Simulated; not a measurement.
# ZnS: rattled cells

Aim: for ZnS, compute energies and forces of randomly disturbed cells.

Program: an electronic-structure code. Level of theory: DFT PBE, scalar-relativistic, plane waves, PAW. These are calculated values, not measurements.

1 further run of the same task is left out (it didn't finish).

### Step 1. The system as given

The structure is hexagonal, space group P6_3mc (No. 186). Conventional cell: a = 3.811 Å, b = 3.811 Å, c = 6.234 Å, α = 90.00°, β = 90.00°, γ = 120.00°. Around Zn (site symmetry 3m) lie 4 S at 2.31 to 2.40 Å. Around S (site symmetry 3m) lie 4 Zn at 2.31 to 2.40 Å.

Structure file:

```
CELL_PARAMETERS angstrom
3.81100 0.00000 0.00000
-1.90550 3.30042 0.00000
0.00000 0.00000 6.23400
ATOMIC_POSITIONS crystal
Zn 0.33333 0.66667 0.00000
Zn 0.66667 0.33333 0.50000
S 0.33333 0.66667 0.38500
S 0.66667 0.33333 0.88500
```

The cell is taken as given, not relaxed at this level.

### Step 2. The reference cell

Reference values: F = -8445.4207 eV; pressure 2.33 GPa; largest force 0.319 eV/Å; gap on the mesh 2.25 eV. It was computed beforehand with the settings of the runs below.

### Step 3. Next: rattled cells

All atoms are moved at random with no net shift, in some cells together with a random strain.

### Step 4. rms move = 0.079 Å

input.yaml reads:

```yaml
crystal:
  lattice:
    - [3.7813432927, 0.0246733828, -0.0015844622]
    - [-1.86930387, 3.3329220036, 0.0405542364]
    - [-0.00259185, 0.0751044439, 6.249757057]
  atoms:
    - { symbol: Zn, position: [0.320951839, 0.6595275224, 0.0086562611] }
    - { symbol: Zn, position: [0.668146201, 0.3098951294, 0.4980153809] }
    - { symbol: S, position: [0.3334569694, 0.6740966821, 0.3887354056] }
    - { symbol: S, position: [0.6774449906, 0.3564806661, 0.8745929523] }
basis:
  ecutwfc: 420
kpoints:
  mp_grid: { grid: [12, 12, 6] }
hamiltonian:
  xc: pbe
scf:
  occupations: { method: gaussian, width: 0.05 }
output:
  forces: true
  stress: true
  eigenvalues: true
```

The run is started by

```bash
$ dft run input.yaml --threads 2 --pin off --max-ram 5120MiB --backend cpu --events-out ev --progress --plain --runs-dir out
```

The log of the run (excerpt; [...] marks lines left out):

```text
Warning: RAYON_NUM_THREADS=2 ignored (pool sized by the plan → 2); use --threads N
[...]
Pseudopotentials: kind: paw
Pseudopotential: Zn, paw, valence charge 12, recommended cutoff 420 eV (normal), Zn.paw
Pseudopotential: S, paw, valence charge 6, recommended cutoff 420 eV (normal), S.paw
Functional definition: PBE
[...]
Crystal: 4 atoms, lattice volume = 79.042 Å³
Basis set: ecut = 420 eV, 1553 PW (Γ), exchange–correlation on 54×54×90 points (8 copies of the dense FFT grid, shifted against one another)
Bands: 22, of which v1, the nominal top of the filled ones, is band 18 counted from 1 (17 counted from 0)
Symmetry: 1 space group operations
Space group: P1 (ITA 1), of the structure as read, at distance tolerance 4.3e-5 Å
k-points: 436 of 864 (time reversal used)
[...]
SCF iter   1: F=—  HF=-8445.354039 eV  |F-HF|=—  |Δ(HF+E_count)|=         —  Δρ=5.63e-4  dr2=2.91e-4  ethr=1.77e-3  ⟨swp⟩=5.8  Hψ=45356  notcnv=0
[...]
SCF iter   7: F=-8445.354390 eV  HF=-8445.354390 eV  |F-HF|=3.42e-8  |Δ(HF+E_count)|=   5.21e-8  Δρ=6.95e-6  dr2=2.56e-8  ethr=2.78e-10  ⟨swp⟩=4.4  Hψ=36034  notcnv=0
[...]
SCF converged after 7 iterations
Free energy (F): -8445.354390 eV
[...]
E sigma→0 (E₀):  -8445.354390 eV
Fermi energy:    6.898762 eV
[...]
--- Forces (eV/Å), atoms counted from 1 ---
  atom   1  Zn     0.13251659     0.46496168    -0.04178320
  atom   2  Zn    -0.27277289     0.51904203     0.37634322
  atom   3  S      0.25152200    -0.45376881    -0.61073517
  atom   4  S     -0.11126642    -0.53023575     0.27618433
[...]
--- Stress (GPa, compression-positive) ---
        2.999060       0.326365      -0.104429
        0.326365       1.252966       0.473434
       -0.104429       0.473434       1.125700
  P = ⅓ Tr σ = 1.7926 GPa (17.926 kbar)
--- Band table (eV; the first three rows and the last of 436) ---
  k-point 0: bands = ["-7.4072", "-6.4186", "-0.7154", "-0.6255", "-0.5547", "-0.4341", "-0.3615", "-0.1794", "-0.1565", "0.0067", "0.0130", "0.1207", "0.5699", "4.7426", "5.0021", "5.6333", "5.8007", "5.8636", "7.9339", "8.8106", "12.0313", "12.0768"]
[...]
```

Run time: 38 s. Hardware: 2 threads of Intel Xeon Platinum 8259CL at 2.50GHz (Skylake/Cascade Lake), shared host; peak memory 0.85 GiB.

### Step 5. Changed: basis.precision f64, preconditioner ldos, eigensolver.kind davidson

input.yaml, as its differences from that of step 4:

```diff
@@ -12,2 +12,3 @@
   ecutwfc: 420
+  precision: f64
 kpoints:
@@ -18,5 +19,7 @@
   occupations: { method: gaussian, width: 0.05 }
+  mixing: { preconditioner: ldos }
+  eigensolver: { kind: davidson }
 output:
   forces: true
+  eigenvalues: true
   stress: true
-  eigenvalues: true
```

The run is started by

```bash
$ dft run input.yaml --threads 2 --pin off --max-ram 5120MiB --backend cpu --events-out ev --progress --plain --runs-dir out
```

The log of the run:

```text
Warning: RAYON_NUM_THREADS=2 ignored (pool sized by the plan → 2); use --threads N
Engine: dft, x86_64-unknown-linux-gnu
[... 4 set-up lines as earlier in the session ...]
  parameter kappa = 0.804
  parameter beta = 0.06672455060314922
  exchange = pbe_x(kappa = kappa, mu = beta*pi^2/3)
  correlation = pbe_c(beta = beta)
Crystal: 4 atoms, lattice volume = 79.042 Å³
Basis set: ecut = 420 eV, 1553 PW (Γ), exchange–correlation on 54×54×90 points (8 copies of the dense FFT grid, shifted against one another)
Bands: 22, of which v1, the nominal top of the filled ones, is band 18 counted from 1 (17 counted from 0)
[... 2 set-up lines as earlier in the session ...]
k-points: 436 of 864 (time reversal used)
Non-local potential: Zn, projectors of the file, l = 0: 2, l = 1: 2, l = 2: 3, l = 3: 1
Non-local potential: S, projectors of the file, l = 0: 2, l = 1: 2, l = 2: 2
PAW form: soft (Blöchl's): semilocal exchange-correlation on the pseudo side does not see the compensation charge
PAW one-centre angular grid: Zn, 590 points (default); XC on 64 Gauss nodes
PAW one-centre angular grid: S, 110 points (default); XC on 64 Gauss nodes
Initial density: superposition of atomic densities (neutral atoms: chi_scale 0, normalization atom), corrected by the library's trained network
Initial wavefunctions: pseudopotential atomic-orbital guess
Functional: x = pbe(κ = 0.804, μ = 0.2195149727645171), c = pbe(β = 0.06672455060314922)
SCF iter   1: F=—  HF=-8445.353824 eV  |F-HF|=—  |Δ(HF+E_count)|=         —  Δρ=6.16e-4  dr2=3.11e-4  ethr=1.77e-3  ⟨swp⟩=12.6  Hψ=49448  notcnv=21
SCF iter   2: F=—  HF=-8445.354579 eV  |F-HF|=—  |Δ(HF+E_count)|=   7.55e-4  Δρ=4.59e-4  dr2=3.50e-4  ethr=8.63e-7  ⟨swp⟩=5.4  Hψ=37258  notcnv=0  defer=85
SCF iter   3: F=—  HF=-8445.354490 eV  |F-HF|=—  |Δ(HF+E_count)|=   8.92e-5  Δρ=2.49e-4  dr2=7.47e-5  ethr=8.63e-7  ⟨swp⟩=4.0  Hψ=22624  notcnv=0  defer=22
iter 4 solved again at ethr=9.59e-9 eV; its pass at ethr=2.07e-7 eV (dr2=3.45e-6 eV) is discarded
SCF iter   4: F=—  HF=-8445.354391 eV  |F-HF|=—  |Δ(HF+E_count)|=   9.93e-5  Δρ=5.77e-5  dr2=3.52e-6  ethr=9.59e-9  ⟨swp⟩=3.9  Hψ=42271  notcnv=0
automatic band count: iteration 4 solves 21 bands in place of 22: the levels show a gap, and the empty bands left out lie too high to hold charge; the band table lists the bands solved (type scf.n_extra_bands for more)
SCF iter   5: F=—  HF=-8445.354390 eV  |F-HF|=—  |Δ(HF+E_count)|=   8.39e-7  Δρ=3.35e-5  dr2=6.98e-7  ethr=9.59e-9  ⟨swp⟩=3.9  Hψ=24230  notcnv=0
SCF iter   6: F=-8445.354390 eV  HF=-8445.354390 eV  |F-HF|=4.18e-8  |Δ(HF+E_count)|=   2.15e-7  Δρ=7.57e-6  dr2=5.96e-8  ethr=1.94e-9  ⟨swp⟩=4.0  Hψ=25267  notcnv=0
SCF 1 converged in 6 iterations: F = -8445.354390 eV  dr2 = 5.96e-8
  Residual-converged pass: ⟨swp⟩=3.1  Hψ=24354  notcnv=0  max |occ|·‖R‖ = 6.7e-6 eV (tolerance 6.7e-6 eV)  dr2=6.40e-8  dr2_onsite=4.58e-9  max |Δocc| = 3.4e-192
SCF converged after 6 iterations
Free energy (F): -8445.354390 eV
Harris-Foulkes:  -8445.354390 eV  (|F-HF|=4.18e-8)
Internal energy: -8445.354390 eV  (E = F + TS)
E sigma→0 (E₀):  -8445.354390 eV
Fermi energy:    6.898709 eV
--- Per-component energies (eV) ---
  E_band       = 9.299105
  E_kinetic    = 476.801566
  E_local      = -4090.562941  (includes V_loc(G=0)·N_el)
  E_nonlocal   = 1285.565586
  E_hartree    = 1710.697930
  E_xc         = -468.836231
  E_vxc        = -279.150411  (∫ρ·V_xc dr)
  E_paw        = -4857.103208  (= ΣΔE_a)
  E_vpaw       = -804.747682  (= ΣTr[D̂ρ^β])
  E_aug_tail   = -0.000738  (compensation charges beyond the density's cutoff)
  E_ewald      = -2501.916353
  E_smearing   = -0.000000  (= −TS)
  E_closure    = -0.000000  (closes the sum)
  Σ components = -8445.354390   (vs F -8445.354390, Δ=0.00e0)
--- Forces (eV/Å), atoms counted from 1 ---
  atom   1  Zn     0.13252273     0.46495974    -0.04170202
  atom   2  Zn    -0.27275809     0.51904075     0.37622473
  atom   3  S      0.25151109    -0.45377282    -0.61071099
  atom   4  S     -0.11127147    -0.53023725     0.27617496
  max |Σ_I F_I| component: 1.33e-5 eV/Å
--- Stress (GPa, compression-positive) ---
        2.999054       0.326339      -0.104413
        0.326339       1.252973       0.473449
       -0.104413       0.473449       1.125750
  P = ⅓ Tr σ = 1.7926 GPa (17.926 kbar)
--- Band table (eV; the first three rows and the last of 436) ---
  k-point 0: bands = ["-7.4073", "-6.4186", "-0.7152", "-0.6253", "-0.5547", "-0.4345", "-0.3618", "-0.1792", "-0.1562", "0.0064", "0.0127", "0.1206", "0.5699", "4.7426", "5.0020", "5.6332", "5.8007", "5.8635", "7.9339", "8.8106", "12.0313"]
  k-point 1: bands = ["-7.3584", "-6.4878", "-0.7153", "-0.6269", "-0.5621", "-0.4372", "-0.3693", "-0.1898", "-0.1547", "-0.1261", "0.0065", "0.0160", "1.0614", "4.7893", "5.0512", "5.1374", "5.6826", "5.7885", "8.4231", "8.8965", "11.9965"]
  k-point 2: bands = ["-7.2288", "-6.6572", "-0.7156", "-0.6309", "-0.5791", "-0.4435", "-0.4036", "-0.3408", "-0.1558", "-0.1436", "0.0053", "0.0108", "1.9255", "4.0786", "4.9117", "5.1866", "5.5344", "5.6366", "8.9591", "9.2467", "11.8849"]
  k-point 435: bands = ["-6.4421", "-6.1076", "-0.6585", "-0.5407", "-0.4430", "-0.2864", "-0.2543", "-0.1791", "-0.1191", "0.0477", "0.1139", "0.1841", "0.8972", "1.0895", "3.8272", "4.0971", "4.2758", "4.4271", "9.0385", "9.3833", "10.5704"]
```

Run time: 63 s. Hardware: 2 threads of Intel Xeon Platinum 8259CL at 2.50GHz (Skylake/Cascade Lake), shared host; peak memory 0.66 GiB.

| run | ending | energy change | pressure (GPa) | gap (eV) | force (eV/Å) | cycles | time |
| --- | --- | --- | --- | --- | --- | --- | --- |
| step 4 | converged | 0 | 1.8 | 2.07 | 0.80 | 7 | 38 s |
| variant | converged | 0.0 meV/atom | 1.8 | 2.07 | 0.80 | 6 | 63 s |

With the changed arithmetic precision, mixing and solver the energy agrees within 0.5 meV/atom. Cost: 6 SCF cycles against 7, 63 s against 38 s.

### Step 6. Point rms move = 0.152 Å

input.yaml reads:

```yaml
crystal:
  lattice:
    - [3.8093252807, 0.0602328843, -0.011130736]
    - [-1.8524994324, 3.2668539584, 0.0335715773]
    - [-0.0182075651, 0.0528995144, 6.2243244535]
  atoms:
    - { symbol: Zn, position: [0.3914293758, 0.6811787427, -0.0119964739] }
    - { symbol: Zn, position: [0.6267969589, 0.3194236276, 0.4933110722] }
    - { symbol: S, position: [0.3036895058, 0.6728523402, 0.3908897087] }
    - { symbol: S, position: [0.6780841596, 0.3265452895, 0.897795693] }
basis:
  ecutwfc: 420
kpoints:
  mp_grid: { grid: [12, 12, 6] }
hamiltonian:
  xc: pbe
scf:
  occupations: { method: gaussian, width: 0.05 }
output:
  forces: true
  stress: true
  eigenvalues: true
```

The run is started by

```bash
$ dft run input.yaml --threads 2 --pin off --max-ram 5120MiB --backend cpu --events-out ev --progress --plain --runs-dir out
```

The log of the run (excerpt; [...] marks lines left out):

```text
Warning: RAYON_NUM_THREADS=2 ignored (pool sized by the plan → 2); use --threads N
[...]
[... 4 set-up lines as earlier in the session ...]
[...]
Crystal: 4 atoms, lattice volume = 78.147 Å³
Basis set: ecut = 420 eV, 1535 PW (Γ), exchange–correlation on 54×54×90 points (8 copies of the dense FFT grid, shifted against one another)
Bands: 22, of which v1, the nominal top of the filled ones, is band 18 counted from 1 (17 counted from 0)
[... 2 set-up lines as earlier in the session ...]
k-points: 436 of 864 (time reversal used)
[...]
SCF iter   1: F=—  HF=-8445.120085 eV  |F-HF|=—  |Δ(HF+E_count)|=         —  Δρ=6.54e-4  dr2=2.24e-4  ethr=1.77e-3  ⟨swp⟩=6.1  Hψ=46970  notcnv=0
[...]
SCF iter   6: F=-8445.120131 eV  HF=-8445.120131 eV  |F-HF|=1.09e-7  |Δ(HF+E_count)|=   3.25e-8  Δρ=9.98e-6  dr2=9.92e-8  ethr=2.78e-10  ⟨swp⟩=3.2  Hψ=43529  notcnv=0
[...]
SCF converged after 6 iterations
Free energy (F): -8445.120131 eV
[...]
E sigma→0 (E₀):  -8445.120131 eV
Fermi energy:    7.086175 eV
[...]
--- Forces (eV/Å), atoms counted from 1 ---
  atom   1  Zn    -1.20732931    -0.46418041     0.97034473
  atom   2  Zn     0.25731490     0.45465528     0.62924412
  atom   3  S     -0.06861873    -0.46654125    -0.55400145
  atom   4  S      1.01863887     0.47607305    -1.04557916
[...]
--- Stress (GPa, compression-positive) ---
        4.247496      -3.556970      -0.720212
       -3.556970       8.587188      -0.285371
       -0.720212      -0.285372       0.126902
  P = ⅓ Tr σ = 4.3205 GPa (43.205 kbar)
--- Band table (eV; the first three rows and the last of 436) ---
[... band rows left out ...]
[...]
```

Run time: 38 s. Hardware: 2 threads of Intel Xeon Platinum 8259CL at 2.50GHz (Skylake/Cascade Lake), shared host; peak memory 0.86 GiB.

### Step 7. Changed: xc rpbe

input.yaml, as its differences from that of step 6:

```diff
@@ -15,3 +15,3 @@
 hamiltonian:
-  xc: pbe
+  xc: rpbe
 scf:
@@ -20,3 +20,3 @@
   forces: true
+  eigenvalues: true
   stress: true
-  eigenvalues: true
```

The run is started by

```bash
$ dft run input.yaml --threads 2 --pin off --max-ram 5120MiB --backend cpu --events-out ev --progress --plain --runs-dir out
```

The log of the run:

```text
Warning: RAYON_NUM_THREADS=2 ignored (pool sized by the plan → 2); use --threads N
[... 4 set-up lines as earlier in the session ...]
Functional definition: RPBE
[... 2 set-up lines as earlier in the session ...]
  exchange = rpbe_x(kappa = kappa, mu = beta*pi^2/3)
[... 1 set-up line as earlier in the session ...]
Crystal: 4 atoms, lattice volume = 78.147 Å³
Basis set: ecut = 420 eV, 1535 PW (Γ), exchange–correlation on 54×54×90 points (8 copies of the dense FFT grid, shifted against one another)
Bands: 22, of which v1, the nominal top of the filled ones, is band 18 counted from 1 (17 counted from 0)
[... 2 set-up lines as earlier in the session ...]
k-points: 436 of 864 (time reversal used)
[... 3 set-up lines as earlier in the session ...]
PAW frozen core: Zn, regenerated for the run's functional, and the local potential with it (the file was generated under x = pbe(κ = 0.804, μ = 0.2195149727645171), c = pbe(β = 0.06672455060314922))
PAW frozen core: S, regenerated for the run's functional, and the local potential with it (the file was generated under x = pbe(κ = 0.804, μ = 0.2195149727645171), c = pbe(β = 0.06672455060314922))
[... 4 set-up lines as earlier in the session ...]
Functional: x = rpbe, c = pbe(β = 0.06672455060314922)
SCF iter   1: F=—  HF=-8462.846001 eV  |F-HF|=—  |Δ(HF+E_count)|=         —  Δρ=3.81e-3  dr2=6.31e-3  ethr=1.77e-3  ⟨swp⟩=6.1  Hψ=46952  notcnv=0
preconditioner: auto → Resta (q_TF=auto, 2.398 Å⁻¹)  ε∞=6.5  [insulator: Δε(μ)=2.421 eV  Ē_g=10.786 eV  σ=0.050 eV  W_gap=1.00  n_scr=22 (ndim 8)  ℏωp=25.2 eV  f_vac=0.041  D(μ)=0.00/eV (n_scr^D=0)  ε∞_Penn≈6.5]
SCF iter   2: F=—  HF=-8462.844794 eV  |F-HF|=—  |Δ(HF+E_count)|=   1.21e-3  Δρ=1.34e-3  dr2=1.38e-3  ethr=1.75e-5  ⟨swp⟩=2.0  Hψ=21033  notcnv=0
SCF iter   3: F=—  HF=-8462.844778 eV  |F-HF|=—  |Δ(HF+E_count)|=   1.61e-5  Δρ=9.96e-4  dr2=6.03e-4  ethr=3.82e-6  ⟨swp⟩=2.1  Hψ=15027  notcnv=0
SCF iter   4: F=—  HF=-8462.845000 eV  |F-HF|=—  |Δ(HF+E_count)|=   2.22e-4  Δρ=4.58e-4  dr2=1.70e-4  ethr=1.68e-6  ⟨swp⟩=1.0  Hψ=9598  notcnv=0
SCF iter   5: F=—  HF=-8462.845100 eV  |F-HF|=—  |Δ(HF+E_count)|=   1.00e-4  Δρ=1.11e-4  dr2=1.25e-5  ethr=4.73e-7  ⟨swp⟩=2.9  Hψ=17366  notcnv=0
SCF iter   6: F=—  HF=-8462.845037 eV  |F-HF|=—  |Δ(HF+E_count)|=   6.34e-5  Δρ=7.94e-5  dr2=3.15e-6  ethr=3.47e-8  ⟨swp⟩=2.0  Hψ=17440  notcnv=0
SCF iter   7: F=—  HF=-8462.845038 eV  |F-HF|=—  |Δ(HF+E_count)|=   5.40e-7  Δρ=1.23e-5  dr2=1.66e-7  ethr=8.75e-9  ⟨swp⟩=2.0  Hψ=16762  notcnv=0
SCF iter   8: F=-8462.845039 eV  HF=-8462.845038 eV  |F-HF|=6.28e-8  |Δ(HF+E_count)|=   9.03e-7  Δρ=3.96e-6  dr2=1.36e-8  ethr=2.78e-10  ⟨swp⟩=6.7  Hψ=46319  notcnv=0
SCF 1 converged in 8 iterations: F = -8462.845039 eV  dr2 = 1.36e-8
SCF converged after 8 iterations
Free energy (F): -8462.845039 eV
Harris-Foulkes:  -8462.845038 eV  (|F-HF|=6.28e-8)
Internal energy: -8462.845039 eV  (E = F + TS)
E sigma→0 (E₀):  -8462.845039 eV
Fermi energy:    7.282770 eV
--- Per-component energies (eV) ---
  E_band       = 16.993632
  E_kinetic    = 478.005815
  E_local      = -4088.185159  (includes V_loc(G=0)·N_el)
  E_nonlocal   = 1284.339120
  E_hartree    = 1712.039448
  E_xc         = -470.734662
  E_vxc        = -278.990410  (∫ρ·V_xc dr)
  E_paw        = -4873.483610  (= ΣΔE_a)
  E_vpaw       = -802.252108  (= ΣTr[D̂ρ^β])
  E_aug_tail   = -0.000728  (compensation charges beyond the density's cutoff)
  E_ewald      = -2504.604135
  E_core_change = -0.221126  (= ΣΔE_core)
  E_smearing   = -0.000000  (= −TS)
  E_closure    = -0.000000  (closes the sum)
  Σ components = -8462.845039   (vs F -8462.845039, Δ=0.00e0)
--- Forces (eV/Å), atoms counted from 1 ---
  atom   1  Zn    -1.23329182    -0.47738361     0.98676457
  atom   2  Zn     0.26609409     0.46372083     0.64665804
  atom   3  S     -0.08608996    -0.47738410    -0.56978479
  atom   4  S      1.05327923     0.49104486    -1.06366667
  max |Σ_I F_I| component: 2.88e-5 eV/Å
--- Stress (GPa, compression-positive) ---
        6.935090      -3.677097      -0.762062
       -3.677097      11.481483      -0.275548
       -0.762062      -0.275548       2.429268
  P = ⅓ Tr σ = 6.9486 GPa (69.486 kbar)
--- Band table (eV; the first three rows and the last of 436) ---
  k-point 0: bands = ["-7.2405", "-6.3410", "-0.6231", "-0.4620", "-0.3527", "-0.3081", "-0.2131", "0.0393", "0.0808", "0.2142", "0.2312", "0.3553", "1.1946", "5.0513", "5.3340", "5.8803", "6.0284", "6.0738", "8.4917", "8.9568", "11.9339", "12.7480"]
  k-point 1: bands = ["-7.1918", "-6.4069", "-0.6225", "-0.4644", "-0.3550", "-0.3092", "-0.2170", "0.0432", "0.0816", "0.1722", "0.2177", "0.2279", "1.5958", "5.0952", "5.3593", "5.5442", "5.8439", "5.9841", "8.9323", "9.0516", "11.9726", "12.5357"]
  k-point 2: bands = ["-7.0588", "-6.5739", "-0.6212", "-0.4695", "-0.3597", "-0.3107", "-0.2221", "-0.0385", "0.0552", "0.0932", "0.2150", "0.2222", "2.4168", "4.5042", "5.2161", "5.4838", "5.7215", "5.8564", "9.2708", "9.5491", "12.0824", "12.3621"]
  k-point 435: bands = ["-6.1707", "-5.9905", "-0.4746", "-0.3009", "-0.2612", "-0.1169", "-0.0333", "0.0554", "0.0946", "0.2405", "0.2832", "0.4158", "1.0356", "1.2391", "4.0512", "4.1971", "4.5938", "4.6342", "9.7667", "9.9628", "10.8844", "11.0953"]
```

Wall time 43 s (2 threads of Intel Xeon Platinum 8259CL at 2.50GHz (Skylake/Cascade Lake), shared host); peak memory 0.88 GiB.

| run | ending | energy change | pressure (GPa) | gap (eV) | force (eV/Å) | cycles | time |
| --- | --- | --- | --- | --- | --- | --- | --- |
| step 6 | converged | - | 4.3 | 2.24 | 1.62 | 6 | 38 s |
| variant | converged | not comparable | 6.9 | 2.42 | 1.65 | 8 | 43 s |

After a change of functional the difference of the totals has no physical meaning; the pressure goes from 4.3 to 6.9 GPa, the gap on the mesh goes from 2.24 to 2.42 eV and the largest force goes from 1.62 to 1.65 eV/Å. At this fixed cell a higher pressure means that this functional prefers a larger volume than the reference.

### Step 8. rms move = 0.412 Å

input.yaml reads:

```yaml
crystal:
  lattice:
    - [3.4505996379, -0.1739187816, -0.06790706]
    - [-1.875917902, 3.6784589135, 0.1778386059]
    - [-0.111081802, 0.2717772541, 6.0757159916]
  atoms:
    - { symbol: Zn, position: [0.2850071727, 0.5489333191, -0.0561995903] }
    - { symbol: Zn, position: [0.6563117625, 0.3744575763, 0.5241951058] }
    - { symbol: S, position: [0.3289178826, 0.7802611842, 0.4181104797] }
    - { symbol: S, position: [0.7297631822, 0.2963479203, 0.8838940048] }
basis:
  ecutwfc: 420
kpoints:
  mp_grid: { grid: [12, 12, 6] }
hamiltonian:
  xc: pbe
scf:
  occupations: { method: gaussian, width: 0.05 }
output:
  forces: true
  stress: true
  eigenvalues: true
```

The run is started by

```bash
$ dft run input.yaml --threads 2 --pin off --max-ram 5120MiB --backend cpu --events-out ev --progress --plain --runs-dir out
```

The log of the run (excerpt; [...] marks lines left out):

```text
Warning: RAYON_NUM_THREADS=2 ignored (pool sized by the plan → 2); use --threads N
[...]
[... 4 set-up lines as earlier in the session ...]
[...]
Crystal: 4 atoms, lattice volume = 74.980 Å³
Basis set: ecut = 420 eV, 1461 PW (Γ), exchange–correlation on 48×60×90 points (8 copies of the dense FFT grid, shifted against one another)
Bands: 22, of which v1, the nominal top of the filled ones, is band 18 counted from 1 (17 counted from 0)
[... 1 set-up line as earlier in the session ...]
Space group: P1 (ITA 1), of the structure as read, at distance tolerance 4.2e-5 Å
k-points: 436 of 864 (time reversal used)
[...]
SCF iter   1: F=—  HF=-8440.987012 eV  |F-HF|=—  |Δ(HF+E_count)|=         —  Δρ=1.73e-3  dr2=2.80e-3  ethr=1.77e-3  ⟨swp⟩=6.0  Hψ=51209  notcnv=0
[...]
SCF iter   7: F=-8440.984806 eV  HF=-8440.984806 eV  |F-HF|=2.02e-8  |Δ(HF+E_count)|=   1.93e-7  Δρ=5.71e-6  dr2=3.95e-8  ethr=2.78e-10  ⟨swp⟩=5.5  Hψ=43820  notcnv=0
[...]
SCF converged after 7 iterations
Free energy (F): -8440.984806 eV
[...]
E sigma→0 (E₀):  -8440.984806 eV
Fermi energy:    7.719765 eV
[...]
--- Forces (eV/Å), atoms counted from 1 ---
  atom   1  Zn    13.48260418     8.49949519     4.08861235
  atom   2  Zn    -1.21948380     0.05181373    -1.24389873
  atom   3  S      1.42254880    -0.14934779    -1.29059808
  atom   4  S    -13.68567700    -8.40198096    -1.55414076
[...]
--- Stress (GPa, compression-positive) ---
       53.832769      30.670730       9.318284
       30.670729      12.782077       3.226388
        9.318283       3.226388      13.532928
  P = ⅓ Tr σ = 26.7159 GPa (267.159 kbar)
--- Band table (eV; the first three rows and the last of 436) ---
[... band rows left out ...]
[...]
```

Run time: 42 s. Hardware: 2 threads of Intel Xeon Platinum 8259CL at 2.50GHz (Skylake/Cascade Lake), shared host; peak memory 0.84 GiB.

(Part 1 of 2 ends here.)
